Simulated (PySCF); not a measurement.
# Ge2H6: NMR shifts and spin-spin couplings

Aim: predict the NMR shifts and spin-spin couplings of Ge2H6 (`[GeH3][GeH3]`).

Computed with PySCF 2.14.0, with density-fitted response routines of our own, on a single molecule in the gas phase. Atoms are numbered from 0 throughout.

**Experimental background.**

U. Herzog, Habilitationsschrift, TU Bergakademie Freiberg, 2002/2003 reports, for a solution: 73Ge shift of Ge0, Ge1 against GeMe4 -311.8 ppm.

The results are compared with them further down.

### 1 Starting geometry

8 atoms, charge 0, multiplicity 1; geometry from: GFN2-xTB.

Bonds of the start (Å): Ge0–Ge1 2.36, Ge0–H2 1.50, Ge0–H3 1.50, Ge0–H4 1.50, Ge1–H5 1.50, Ge1–H6 1.50, Ge1–H7 1.50.

### 2 Shielding tensors: PBE0/pcSseg-1

What the job is given:

```
{"job": {"kind": "nmr", "xc": "PBE0", "basis": "pcSseg-1"}, "charge": 0, "multiplicity": 1}
Ge    -1.174222     0.116288    -0.021321
Ge     1.177892    -0.112085     0.014590
H     -1.841042    -0.802879    -0.998370
H     -1.630168     1.494280    -0.391267
H     -1.814067    -0.172924     1.301730
H      1.626287    -1.493376     0.381430
H      1.845989     0.800996     0.996493
H      1.818389     0.179114    -1.307850
```

Level: GIAO PBE0/pcSseg-1 NMR shielding, non-relativistic, gas phase.

Log:

```text
coarse grid: 29664 points
cycle   1  E = -4156.5615115289  dE = -1.396e+00  |g| = 1.146e+00  |ddm| = 2.651e+00
cycle   2  E = -4156.5448504047  dE =  1.666e-02  |g| = 1.084e+00  |ddm| = 8.681e-01
cycle   3  E = -4156.6259264284  dE = -8.108e-02  |g| = 9.816e-02  |ddm| = 5.695e-01
cycle   4  E = -4156.6268907653  dE = -9.643e-04  |g| = 9.971e-03  |ddm| = 7.688e-02
cycle   5  E = -4156.6269205764  dE = -2.981e-05  |g| = 1.316e-03  |ddm| = 1.495e-02
cycle   6  E = -4156.6269212169  dE = -6.405e-07  |g| = 1.819e-04  |ddm| = 1.567e-03
final grid: 58312 points
cycle   7  E = -4156.6268989223  dE = -9.345e-09  |g| = 1.840e-04  |ddm| = 5.215e-04
cycle   8  E = -4156.6268989222  dE =  2.456e-11  |g| = 2.197e-04  |ddm| = 2.327e-04
cycle   9  E = -4156.6268989258  dE = -3.567e-09  |g| = 9.000e-06  |ddm| = 1.060e-04
cycle  10  E = -4156.6268989258  dE = -3.183e-11  |g| = 1.724e-06  |ddm| = 1.051e-05
converged SCF energy = -4156.6268989258

GIAO shielding tensors (ppm)
atom      isotropic    diamagn.    paramagn.     s11        s22        s33       span
  0 Ge    1688.428    2755.778   -1067.350   1673.734   1674.300   1717.250     43.517
  1 Ge    1688.215    2755.786   -1067.571   1673.466   1674.708   1716.472     43.006
  2 H       28.482      28.885      -0.403     21.636     22.710     41.099     19.463
  3 H       28.484      28.888      -0.404     21.640     22.705     41.106     19.466
  4 H       28.486      28.893      -0.407     21.638     22.714     41.105     19.467
  5 H       28.483      28.892      -0.409     21.634     22.719     41.097     19.463
  6 H       28.477      28.880      -0.402     21.635     22.702     41.095     19.460
  7 H       28.480      28.884      -0.404     21.634     22.709     41.097     19.462
```

Wall time 11 s (1 thread, shared host).

The references, computed at this level on geometries of the same kind, shield at (ppm): 1H TMS 31.72, 73Ge GeMe4 1331. Their shielding less the atom's gives the shift. The references are single molecules in the gas phase. Atoms listed in one row are averaged.

```
                 atoms                           environment  σ (ppm)  δ (ppm)  measured
H2, H3, H4, H5, H6, H7  hydrogen on a germanium bonded to Ge    28.48     3.24         –
              Ge0, Ge1           germanium bonded to Ge, 3 H     1688     -357      -312
```

Measured values: solution; U. Herzog, Habilitationsschrift, TU Bergakademie Freiberg, 2002/2003, against GeMe4.

The run also stored atomic charges by several schemes (e):

```
   atoms  Mulliken   IAO  Hirshfeld  ESP fit
Ge0, Ge1      0.00  0.21       0.21     0.13
```

Mayer bond orders: Ge0–Ge1 0.92.

### 3 Indirect couplings: B3LYP/pcSseg-1+pcJ-1

Settings changed since step 2:

```diff
@@ -1,2 +1,2 @@
-{"job": {"kind": "nmr", "xc": "PBE0", "basis": "pcSseg-1"}, "charge": 0, "multiplicity": 1}
+{"job": {"kind": "j", "xc": "B3LYP", "basis": "pcJ-1"}, "charge": 0, "multiplicity": 1}
 Ge    -1.174222     0.116288    -0.021321
```

With the program's defaults for keys left out, this is: B3LYP/pcJ-1 Ge:pcSseg-1 indirect spin-spin coupling, non-relativistic, gas phase.

Log:

```text
coarse grid: 29664 points
cycle   1  E = -4157.1986638968  dE = -1.378e+00  |g| = 1.237e+00  |ddm| = 2.466e+00
cycle   2  E = -4157.1700365688  dE =  2.863e-02  |g| = 1.229e+00  |ddm| = 9.680e-01
cycle   3  E = -4157.2751781445  dE = -1.051e-01  |g| = 1.084e-01  |ddm| = 6.649e-01
cycle   4  E = -4157.2764502844  dE = -1.272e-03  |g| = 1.421e-02  |ddm| = 9.770e-02
cycle   5  E = -4157.2765146512  dE = -6.437e-05  |g| = 1.650e-03  |ddm| = 2.146e-02
cycle   6  E = -4157.2765156372  dE = -9.860e-07  |g| = 2.528e-04  |ddm| = 1.866e-03
final grid: 58312 points
cycle   7  E = -4157.2764874054  dE = -1.616e-08  |g| = 2.552e-04  |ddm| = 6.787e-04
cycle   8  E = -4157.2764874055  dE = -3.001e-11  |g| = 3.157e-04  |ddm| = 3.644e-04
cycle   9  E = -4157.2764874132  dE = -7.736e-09  |g| = 1.615e-05  |ddm| = 1.614e-04
cycle  10  E = -4157.2764874133  dE = -8.367e-11  |g| = 2.737e-06  |ddm| = 1.841e-05
converged SCF energy = -4157.2764874133

Indirect spin-spin couplings (Hz)
  i      j    bonds     total        FC       PSO       DSO        SD
  2 H    3 H    2     -0.802     1.838     1.205    -3.889     0.045
  2 H    4 H    2     -0.864     1.772     1.203    -3.884     0.045
  2 H    5 H    3     -1.787    -1.000     0.369    -1.162     0.007
  2 H    6 H    3     16.076    19.176     1.188    -4.291     0.003
  2 H    7 H    3     -1.822    -1.020     0.374    -1.183     0.007
  3 H    4 H    2     -0.930     1.692     1.199    -3.865     0.045
  3 H    5 H    3     16.060    19.161     1.188    -4.293     0.003
  3 H    6 H    3     -1.837    -1.025     0.378    -1.196     0.007
  3 H    7 H    3     -1.811    -1.008     0.375    -1.185     0.007
  4 H    5 H    3     -1.804    -1.006     0.373    -1.178     0.007
  4 H    6 H    3     -1.803    -1.008     0.371    -1.173     0.007
  4 H    7 H    3     16.060    19.162     1.188    -4.293     0.003
  5 H    6 H    2     -0.794     1.846     1.205    -3.890     0.045
  5 H    7 H    2     -0.861     1.775     1.203    -3.884     0.045
  6 H    7 H    2     -0.678     1.976     1.209    -3.908     0.045
```

It took 30 s on 1 thread, shared host.

A choice of the couplings up to four bonds, sorted by the number of bonds, with means over like pairs; isotopes 1H:

```
 pair  bonds  J (Hz)  Fermi contact (Hz)
H2–H5      3     4.1                 5.7
```

The response was solved for the nuclei of H alone, so couplings that need other nuclei can be missing.

Quadrupole couplings from the field gradients of the same density:

```
atom  isotope  eQq/h (MHz)     η
 Ge1     73Ge       -9.107  0.00
 Ge0     73Ge       -8.955  0.00
```

Joined with the shifts from before (PBE0/pcSseg-1, unscaled), the couplings predict the line list below for 500 MHz.

1H NMR δ 3.24 (s, 6H).

### 4 Results

| quantity | value |
| --- | --- |
| 1H shifts against TMS (PBE0/pcSseg-1, means over atoms taken as alike) | 3.24 ppm |
| 73Ge shifts against GeMe4 (PBE0/pcSseg-1, means over atoms taken as alike) | -357 ppm |
| measured, and computed on the same scale | Ge0 δ -312, -357 ppm |
| largest coupling of the table (B3LYP/pcSseg-1+pcJ-1) | 3J(H,H) H2–H5, 4.1 Hz |

In words: At PBE0/pcSseg-1: The largest span, 43 ppm, is at Ge0, Ge1, where the paramagnetic term is -1067 ppm. The one measured 73Ge shift is missed by -46 ppm (computed less measured, unscaled). Vibration, temperature and solvent are missing from the calculation, so part of the miss against the measured shifts is not the functional's. Of the pairs tabulated at B3LYP/pcSseg-1+pcJ-1, H2–H5 (mean over like pairs) couples most strongly (4.1 Hz; Fermi contact 5.7 Hz). Spin-orbit coupling is left out, which matters for shieldings and couplings at and beside the heavy atoms.
